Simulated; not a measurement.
# C₃H₈ClGa (singlet): geometry optimisation

Where does this start of C₃H₈ClGa (singlet) end when it is relaxed?

The runs use an electronic-structure code, Gaussian basis; RKS PBE0/def2-SVP.

19 further runs of the same task are left out: 3 that didn't finish, 16 set aside as unsound or not needed.

### Step 1. Starting geometry

13 atoms, charge 0, spin multiplicity 1.

Atoms are counted from 1 here; the program's logs count them from 0.

Bond lengths: C1–C2 1.528 Å, C1–H6 1.094 Å, C1–H7 1.092 Å, C1–H8 1.091 Å, C2–C3 1.529 Å, C2–Ga4 2.081 Å, C2–H9 1.099 Å, C3–H10 1.093 Å, C3–H11 1.091 Å, C3–H12 1.091 Å, Ga4–Cl5 2.095 Å, Ga4–H13 1.602 Å. Angles: C2–C1–H6 110.4°, C2–C1–H7 110.8°, C2–C1–H8 111.0°, H6–C1–H7 108.1°, H6–C1–H8 108.1°, H7–C1–H8 108.3°, C1–C2–C3 113.0°, C1–C2–Ga4 110.0°, C1–C2–H9 108.2°, C3–C2–Ga4 107.8°, C3–C2–H9 108.4°, Ga4–C2–H9 109.4°, C2–C3–H10 110.3°, C2–C3–H11 110.7°, C2–C3–H12 110.9°, H10–C3–H11 108.0°, H10–C3–H12 108.4°, H11–C3–H12 108.5° and more.

The start is a generated structure. Sticks and bond lists go by distance. No spin-orbit coupling is included. 

### Step 2. The run

in.yaml reads:

```yaml
crystal:
  periodic: [false, false, false]
  atoms:
    - {symbol: C, position_ang: [-1.331240, -0.664600, 0.070390]}
    - {symbol: C, position_ang: [-0.041810, 0.042340, 0.485170]}
    - {symbol: C, position_ang: [1.195750, -0.845040, 0.351580]}
    - {symbol: Ga, position_ang: [0.255800, 1.730720, -0.693700]}
    - {symbol: Cl, position_ang: [-1.239870, 2.884650, -1.598840]}
    - {symbol: H, position_ang: [-2.174250, 0.031420, 0.102560]}
    - {symbol: H, position_ang: [-1.250290, -1.053160, -0.946680]}
    - {symbol: H, position_ang: [-1.552640, -1.497120, 0.739190]}
    - {symbol: H, position_ang: [-0.140090, 0.344240, 1.536880]}
    - {symbol: H, position_ang: [2.099990, -0.267710, 0.559950]}
    - {symbol: H, position_ang: [1.275900, -1.244310, -0.660850]}
    - {symbol: H, position_ang: [1.151650, -1.681470, 1.050320]}
    - {symbol: H, position_ang: [1.751110, 2.220040, -0.995970]}
basis:
  gaussian: {orbitals: def2-SVP}
hamiltonian: {xc: pbe0}
relax: {f_tol: 0.01, max_steps: 150}
```

Run with:

```console
> dft run in.yaml --threads 1 --pin off --events-out ev --progress --plain --max-ram 16896MiB --backend cuda --devices 0, --max-vram 18GiB
```

Output (excerpt; [...] marks lines left out):

```text
Functional definition: PBE0
  name "PBE0"
  cite "Adamo & Barone, J. Chem. Phys. 110, 6158 (1999) doi:10.1063/1.478522"
  cite "Perdew, Burke & Ernzerhof, Phys. Rev. Lett. 77, 3865 (1996) doi:10.1103/PhysRevLett.77.3865"
  parent pbe
[...]
1443 factors; integrals over basis functions are off by at most 3.8e-4 eV
[...]
mean field -68115.65687198 eV, -2503.2042195949 hartree, gradient 3.5e-5 eV, S^2 0.000000; 0 other end points of the search recorded, 0 dependent functions left out
[...]
reference -68115.65690220 eV, -2503.2042207055 hartree; 37, 37 occupied and 95, 95 virtual orbitals, 1443 factors
relax step   1: F+E_penalty+E_count = -68115.65687198 eV  Δ(F+E_penalty+E_count) = +0.000e0 eV  max|allowed force component| = 1.417e0 eV/Å  Δτ_max = 0.0000 Å  (27 SCF iters, accepted)
[...]
relax step   3: F+E_penalty+E_count = -68115.84772917 eV  Δ(F+E_penalty+E_count) = -3.078e-2 eV  max|allowed force component| = 7.857e-2 eV/Å  Δτ_max = 0.0730 Å  (29 SCF iters, accepted)
[...]
relax step   5: F+E_penalty+E_count = -68115.77619979 eV  Δ(F+E_penalty+E_count) = +7.831e-2 eV  max|allowed force component| = 1.002e0 eV/Å  Δτ_max = 0.0993 Å  (28 SCF iters, rejected (line search))
[...]
relax step   7: F+E_penalty+E_count = -68115.85846100 eV  Δ(F+E_penalty+E_count) = -7.340e-4 eV  max|allowed force component| = 1.726e-2 eV/Å  Δτ_max = 0.0428 Å  (28 SCF iters, accepted)
[...]
mean field -68115.85860459 eV, -2503.2116331313 hartree, gradient 2.1e-5 eV, S^2 0.000000; 1 other end points of the search recorded, 0 dependent functions left out
[...]
reference -68115.85863469 eV, -2503.2116342376 hartree; 37, 37 occupied and 95, 95 virtual orbitals, 1443 factors
Total energy: -68115.85863469 eV, -2503.2116342376 hartree
Atom 0 at    -1.311963    -0.612418     0.037149 Å, force     0.000064    -0.000661    -0.000289 eV/Å
Atom 1 at     0.005366     0.069165     0.396264 Å, force    -0.000818     0.002274     0.000591 eV/Å
Atom 2 at     1.194653    -0.890025     0.373349 Å, force    -0.001222     0.000455    -0.001328 eV/Å
Atom 3 at     0.350234     1.694141    -0.677738 Å, force     0.002824     0.001021     0.002394 eV/Å
Atom 4 at    -1.402542     2.724908    -1.439891 Å, force    -0.001825     0.002630    -0.000309 eV/Å
Atom 5 at    -2.160714     0.087236     0.061140 Å, force    -0.000308    -0.000086    -0.000588 eV/Å
Atom 6 at    -1.279882    -1.049148    -0.974638 Å, force     0.001265    -0.001104     0.000060 eV/Å
Atom 7 at    -1.532619    -1.437051     0.737241 Å, force    -0.000124    -0.000694     0.000442 eV/Å
Atom 8 at    -0.086374     0.477848     1.422602 Å, force    -0.000378     0.000111    -0.000522 eV/Å
Atom 9 at     2.137057    -0.401669     0.668464 Å, force     0.000550     0.000398     0.000685 eV/Å
Atom 10 at     1.349921    -1.323740    -0.628580 Å, force     0.000427    -0.000297    -0.000330 eV/Å
Atom 11 at     1.033934    -1.735715     1.064682 Å, force     0.000526    -0.001641     0.000811 eV/Å
Atom 12 at     1.702939     2.396467    -1.040045 Å, force    -0.000981    -0.002408    -0.001616 eV/Å
Dipole moment:     0.290028    -0.352696     0.253729 e Å
```

Run time: 30 s. Hardware: 1 × NVIDIA H100 80GB HBM3 with 1 thread of AMD EPYC 7R13 (Zen 3), shared host; peak host memory 0.89 GiB.

The steps of the relaxation: (the energy doesn't fall at every step)

```csv
step,energy from step 1 (eV),largest force component (eV/Å)
1,0.0000,1.4174
2,-0.1601,0.5038
3,-0.1909,0.0786
4,-0.1976,0.1056
5,-0.1193,1.0021
6,-0.2009,0.0184
7,-0.2016,0.0173
8,-0.2016,0.0135
9,-0.2016,0.0323
10,-0.2017,0.0028
```

Distances of close pairs at the start and the end, largest changes first:

```csv
bond,before (Å),after (Å),change (Å)
C2–Ga4,2.081,1.978,-0.102
Ga4–Cl5,2.095,2.172,+0.077
Ga4–H13,1.602,1.567,-0.035
C1–H8,1.091,1.104,+0.013
C3–H12,1.091,1.104,+0.013
C3–H11,1.091,1.103,+0.011
C1–H7,1.092,1.102,+0.011
C2–H9,1.099,1.109,+0.010
```

Mulliken charges at the end point, from the report:

C1 -0.04; C2 -0.37; C3 -0.04; Ga4 0.49; Cl5 -0.29; H6 0.06; H7 0.04; H8 0.04; H9 0.07; H10 0.05; H11 0.04; H12 0.04; H13 -0.09

At the end: Bond lengths: C1–C2 1.526 Å, C1–H6 1.100 Å, C1–H7 1.102 Å, C1–H8 1.104 Å, C2–C3 1.528 Å, C2–Ga4 1.978 Å, C2–H9 1.109 Å, C3–H10 1.102 Å, C3–H11 1.103 Å, C3–H12 1.104 Å, Ga4–Cl5 2.172 Å, Ga4–H13 1.567 Å. Angles: C2–C1–H6 112.1°, C2–C1–H7 111.6°, C2–C1–H8 110.9°, H6–C1–H7 107.1°, H6–C1–H8 107.9°, H7–C1–H8 107.0°, C1–C2–C3 112.8°, C1–C2–Ga4 112.9°, C1–C2–H9 108.1°, C3–C2–Ga4 111.8°, C3–C2–H9 108.0°, Ga4–C2–H9 102.4°, C2–C3–H10 112.6°, C2–C3–H11 111.7°, C2–C3–H12 111.0°, H10–C3–H11 107.3°, H10–C3–H12 107.2°, H11–C3–H12 106.7° and more.

### Step 3. Summary of results

```
                  quantity           value
                     steps              10
             energy gained        0.202 eV
shift from the start (rms)         0.138 Å
              total energy  -68115.8586 eV
             dipole moment          2.51 D
```

In words: The bonds of the start are those of the end. C2–Ga4 went from 2.081 to 1.978 Å. No vibrations were run, so this is a stationary point, not a proven minimum, and this spin need not be the ground state's.
